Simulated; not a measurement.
# Li: response to strain

Aim: deform Li (equal xy, yz and zx engineering shear strains of +2 %) and compute stress, forces and field gradients with LAPW, PAW and all-electron datasets made for the crystal.

Computed with an electronic-structure code (DFT PBEsol, scalar-relativistic, unless a step's input says otherwise).

### Step 1. The structure to begin with

Symmetry: Fm-3m, No. 225, cubic system. The conventional cell has a = 4.404 Å, b = 4.404 Å, c = 4.404 Å, α = 90.00°, β = 90.00°, γ = 90.00°. Li (site symmetry m-3m) has 12 Li at 3.11 Å as nearest neighbours.

As a file:

```
Li
1.0
     0.00000    2.20200    2.20200
     2.20200    0.00000    2.20200
     2.20200    2.20200    0.00000
Li
1
Direct
  0.00000 0.00000 0.00000
```

### Step 2. The deformed structure

Space group Fm-3m before, R-3m after.

### Step 3. Full-potential LAPW

input.yaml

```yaml
crystal:
  lattice:
    - [0.04404, 2.22402, 2.22402]
    - [2.22402, 0.04404, 2.22402]
    - [2.22402, 2.22402, 0.04404]
  atoms:
    - { symbol: Li, position: [0.0, 0.0, 0.0] }
kpoints:
  mp_grid: { grid: [13, 13, 13] }
  band_path:
    path:
      - [0.0, 0.0, 0.0]
      - [0.5, 0.5, 0.5]
      - [0.2451701269, 0.5, 0.7548298731]
      - [-0.2451701269, 0.2451701269, 0.5]
      - [0.0, 0.0, 0.5]
      - [0.0, 0.0, 0.0]
      - [-0.3725850634, 0.0, 0.3725850634]
      - [0.0, 0.3725850634, 0.6274149366]
      - [0.0, 0.5, 0.5]
    npoints: 5
scf:
  occupations: { method: fermi_dirac, width: 0.08 }
hamiltonian:
  xc: pbesol
  pseudopotentials: { kind: all_electron, lapw: { basis_error: 0.00025 } }
output:
  forces: true
  stress: true
  eigenvalues: true
```

On the command line:

```
dft run input.yaml --threads 1 --pin off --max-ram 3072MiB --backend cpu --events-out ev --progress --plain --runs-dir out
```

What it wrote, cut to the lines that bear on the results:

```text
LAPW: plane waves up to 4.718 Å⁻¹, error target 2.5e-4 eV per atom; small_component_spin mean_spin; Li in spheres of 1.541 Å, 3 of its electrons in bands, Dirac shells []
[...]
Pseudopotentials: kind: all_electron
Pseudopotential: Li, LAPW, valence charge 3, Koelling and Harmon's equation, gaussian nucleus
Functional definition: PBEsol
[...]
Crystal: 1 atoms, lattice volume = 21.348 Å³
Basis set: ecut = 84.8035351796897 eV, 33 PW (Γ), exchange–correlation at level 2
Bands: 6, of which v1, the nominal top of the filled ones, is band 2 counted from 1 (1 counted from 0)
Symmetry: 12 space group operations
Space group: R-3m (ITA 166), of the structure as read, at distance tolerance 2.8e-5 Å
k-points: 231 of 2197
[...]
SCF iter   1: F=—  HF=-203.002123 eV  |F-HF|=—  |Δ(HF+E_count)|=         —  Δρ=1.62e-3  dr2=6.16e-4  ethr=2.09e-5  ⟨swp⟩=4.1  Hψ=12073  notcnv=0
[...]
SCF iter   4: F=-203.001018 eV  HF=-203.001018 eV  |F-HF|=8.16e-10  |Δ(HF+E_count)|=   1.22e-7  Δρ=6.23e-7  dr2=6.21e-11  ethr=9.25e-9  ⟨swp⟩=2.0  Hψ=3862  notcnv=0
[...]
NSCF: frozen V_eff on 41 k-points
SCF converged after 4 iterations
Free energy (F): -203.001018 eV
[...]
E sigma→0 (E₀):  -202.995016 eV
Entropy (-TS):   -0.012004 eV (-12.004 meV/atom)
Fermi energy:    0.768557 eV
[...]
--- Forces (eV/Å), atoms counted from 1 ---
  atom   1  Li    -0.00000000    -0.00000000     0.00000000
[...]
--- Stress (GPa, compression-positive) ---
       -0.676099      -0.136339      -0.136339
       -0.136339      -0.676099      -0.136339
       -0.136339      -0.136339      -0.676099
  P = ⅓ Tr σ = -0.6761 GPa (-6.761 kbar)
--- Band table (eV; the first three rows and the last of 231) ---
  k-point 0: bands = ["-45.2961", "-2.7432", "14.1848", "14.8653", "14.8653", "17.7602"]
[...]
```

Wall time 1.9 s (1 thread of Intel Xeon 6975P-C (Granite Rapids), shared host); peak memory 0.24 GiB.

Result: pressure -0.68 GPa; no gap.

### Step 4. PAW with frozen cores

input.yaml

```yaml
crystal:
  lattice:
    - [0.04404, 2.22402, 2.22402]
    - [2.22402, 0.04404, 2.22402]
    - [2.22402, 2.22402, 0.04404]
  atoms:
    - { symbol: Li, position: [0.0, 0.0, 0.0] }
kpoints:
  mp_grid: { grid: [13, 13, 13] }
scf:
  occupations: { method: fermi_dirac, width: 0.08 }
hamiltonian:
  xc: pbesol
  pseudopotentials: { kind: paw }
output:
  forces: true
  stress: true
  eigenvalues: true
  efg: { contact_densities: true }
```

On the command line:

```
dft run input.yaml --threads 1 --pin off --max-ram 3072MiB --backend cpu --events-out ev --progress --plain --runs-dir out
```

What it wrote, cut to the lines that bear on the results:

```text
[...]
Pseudopotentials: kind: paw
Pseudopotential: Li, paw, valence charge 3, recommended cutoff 420 eV (normal)
[... 1 set-up line as earlier in the session ...]
[...]
Crystal: 1 atoms, lattice volume = 21.348 Å³
Basis set: ecut = 420 eV, 411 PW (Γ), exchange–correlation on 48×48×48 points (8 copies of the dense FFT grid, shifted against one another)
Bands: 6, of which v1, the nominal top of the filled ones, is band 2 counted from 1 (1 counted from 0)
[... 2 set-up lines as earlier in the session ...]
k-points: 231 of 2197
[...]
SCF iter   1: F=—  HF=-203.000052 eV  |F-HF|=—  |Δ(HF+E_count)|=         —  Δρ=1.42e-3  dr2=1.49e-4  ethr=1.77e-3  ⟨swp⟩=4.1  Hψ=10595  notcnv=0
[...]
SCF iter   6: F=-202.999487 eV  HF=-202.999487 eV  |F-HF|=2.84e-14  |Δ(HF+E_count)|=  5.97e-13  Δρ=2.02e-9  dr2=4.91e-16  ethr=1.00e-12  ⟨swp⟩=1.1  Hψ=3528  notcnv=0
[...]
SCF converged after 6 iterations
Free energy (F): -202.999487 eV
[...]
E sigma→0 (E₀):  -202.993485 eV
Entropy (-TS):   -0.012004 eV (-12.004 meV/atom)
Fermi energy:    0.877368 eV
[...]
--- Forces (eV/Å), atoms counted from 1 ---
  atom   1  Li     0.00000000    -0.00000000     0.00000000
[...]
--- Stress (GPa, compression-positive) ---
       -0.675486      -0.136449      -0.136449
       -0.136449      -0.675486      -0.136449
       -0.136449      -0.136449      -0.675486
  P = ⅓ Tr σ = -0.6755 GPa (-6.755 kbar)
--- PAW observables at the nuclei: V_zz in 10²¹ V/m², potentials from the cell's mean, atoms counted from 1 ---
  atom   1  Li V_zz =    -0.016689   η = 0.0000   by run symmetry: allowed
            electrostatic potential = -160.632327 V   contact ρ = 93.246934 e/Å³
--- Band table (eV; the first three rows and the last of 231) ---
  k-point 0: bands = ["-45.1683", "-2.6356", "14.2913", "14.9718", "14.9718", "17.8567"]
[...]
```

Wall time 1.1 s (1 thread of Intel Xeon 6975P-C (Granite Rapids), shared host); peak memory 0.34 GiB.

This run gives: pressure -0.68 GPa; no gap.

### Step 5. Datasets made for this crystal

input.yaml: that of step 4 with these lines changed.

```diff
@@ -13,3 +13,3 @@
   xc: pbesol
-  pseudopotentials: { kind: paw }
+  pseudopotentials: { kind: all_electron, datasets: crystal }
 output:
```

On the command line:

```
dft run input.yaml --threads 1 --pin off --max-ram 3072MiB --backend cpu --events-out ev --progress --plain --runs-dir out
```

What it wrote, cut to the lines that bear on the results:

```text
[...]
[... 1 set-up line as earlier in the session ...]
Pseudopotential: Li, paw, valence charge 1, recommended cutoff 100 eV (normal), Koelling and Harmon's equation, gaussian nucleus
[... 1 set-up line as earlier in the session ...]
[...]
Crystal: 1 atoms, lattice volume = 21.348 Å³
Basis set: ecut = 100 eV, 59 PW (Γ), exchange–correlation on 24×24×24 points (8 copies of the dense FFT grid, shifted against one another)
Bands: 5, of which v1, the nominal top of the filled ones, is band 1 counted from 1 (0 counted from 0)
[... 2 set-up lines as earlier in the session ...]
k-points: 231 of 2197
[...]
SCF iter   1: F=—  HF=-202.982324 eV  |F-HF|=—  |Δ(HF+E_count)|=         —  Δρ=2.78e-3  dr2=2.12e-3  ethr=2.07e-4  ⟨swp⟩=3.0  Hψ=7442  notcnv=0
[...]
Past the cutoffs: a stress includes 0.0001 GPa for waves and charges beyond them, in addition to the slope of what the spheres take
In the spheres:  the bands' charges fall short by 2.4e-6 e at most (sound up to 1e-3)
Fermi energy:    0.768547 eV
[...]
  The terms above E_closure are by the made datasets' own strengths, without shells solved beside the bands.
--- Forces (eV/Å), atoms counted from 1 ---
  atom   1  Li     0.00000000     0.00000000     0.00000000
[...]
--- Stress (GPa, compression-positive) ---
       -0.676825      -0.136363      -0.136363
       -0.136363      -0.676825      -0.136363
       -0.136363      -0.136363      -0.676825
  P = ⅓ Tr σ = -0.6768 GPa (-6.768 kbar)
--- PAW observables at the nuclei: V_zz in 10²¹ V/m², potentials from the cell's mean, atoms counted from 1 ---
  atom   1  Li V_zz =    -0.014370   η = 0.0000   by run symmetry: allowed
            electrostatic potential = -160.408436 V   contact ρ = 93.252520 e/Å³
--- Band table (eV; the first three rows and the last of 231) ---
  k-point 0: bands = ["-2.7432", "14.1841", "14.8647"]
[...]
```

Run time: 1.3 s. Hardware: 1 thread of Intel Xeon 6975P-C (Granite Rapids), shared host; peak memory 0.28 GiB.

Result: pressure -0.68 GPa; no gap.

### Step 6. Side by side

Stress (GPa, compression positive):

```csv
method,xx,yy,zz,yz,xz,xy
LAPW,-0.68,-0.68,-0.68,-0.14,-0.14,-0.14
PAW,-0.68,-0.68,-0.68,-0.14,-0.14,-0.14
crystal datasets,-0.68,-0.68,-0.68,-0.14,-0.14,-0.14
```

```
          method  pressure (GPa)  Vzz Li (10²¹ V/m²)  SCF cycles, all passes
            LAPW           -0.68                   –                       4
             PAW           -0.68               -0.02                       6
crystal datasets           -0.68               -0.01                       5
```

### Step 7. Summary of results

| quantity | value |
| --- | --- |
| pressure | LAPW -0.68, PAW -0.68, crystal datasets -0.68 GPa |
| largest shear or deviatoric stress (LAPW) | 0.14 GPa |

In words: The largest part of the stress beyond the pressure is 0.14 GPa in size. No run of the undeformed cell stands beside it, so the pressure holds what the given cell had before the change. PAW: stress within 0.01 GPa of LAPW. Crystal datasets: stress within 0.01 GPa of LAPW.
